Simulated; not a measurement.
CdCu2SnS4 under changes of volume

One of the cells (21.675 Å³/atom); the others are scaled copies at fixed shape and fractional positions:

```
CELL_PARAMETERS angstrom
-2.80915 2.80915 5.49337
2.80915 -2.80915 5.49337
2.80915 2.80915 -5.49337
ATOMIC_POSITIONS crystal
Sn 0.50000 0.50000 0.00000
Cd 0.00000 0.00000 0.00000
Cu 0.25000 0.75000 0.50000
Cu 0.75000 0.25000 0.50000
S 0.11818 0.11818 0.51679
S 0.60139 0.60139 0.48321
S 0.88182 0.39861 0.00000
S 0.39861 0.88182 0.00000
```

The cell is a database's computed one.

* Program: an electronic-structure code
* Functional: PBEsol
* Potentials or basis: built-in PAW
* Cutoff: 420 eV (not typed: the program's choice for these potentials)
* k mesh: 7 × 7 × 7
* Occupations: fermi-dirac, width 0.05 eV
* Spin: no spin polarisation

```tsv
volume (Å³/atom)	energy over the lowest point (meV/atom)	pressure (GPa)	largest force (eV/Å)
20.375	1.60	1.4	0.304
20.808	0.00	-0.2	0.246
21.242	2.63	-1.7	0.193
21.675	9.01	-3.0	0.145
22.109	18.72	-4.1	0.101
22.542	?	?	?
22.976	46.59	-6.1	0.036
```

Problem. What does the run at 22.542 Å³/atom give?

Solution. Energy over the lowest point 31.35 meV/atom; pressure -5.2 GPa; largest force 0.064 eV/Å.

Worked out: A Birch-Murnaghan fit of order 3 (a polynomial in V^(-2/3)) to the other rows has its minimum at 20.75 Å³/atom with B0 = V·E''(V) = 76 GPa and B' = 4.9 at fixed shape and positions, which overstates the stiffness. It gives 31.34 meV/atom at 22.542 Å³/atom, against the run's 31.35, and -dE/dV = -5.2 GPa, against -5.2.

Energies are extrapolated to zero smearing.

Caveats: the run has no spin polarisation; the PAW data sets come from PBE, with cores solved anew for the run's functional, which leaves a small shift of forces and pressure.

Cost: 7 timed runs behind this (PBEsol single point; inputs of 8 atoms) took 8.5 to 15 s of wall time each (median 10 s), on 4 threads of AMD EPYC 7R13 (Zen 3). Launch command: `dft run input.yaml --threads 4 --pin off --max-ram 11264MiB --backend cpu --events-out ev --progress --plain --runs-dir out`. The hosts were shared, and the program was a development build.
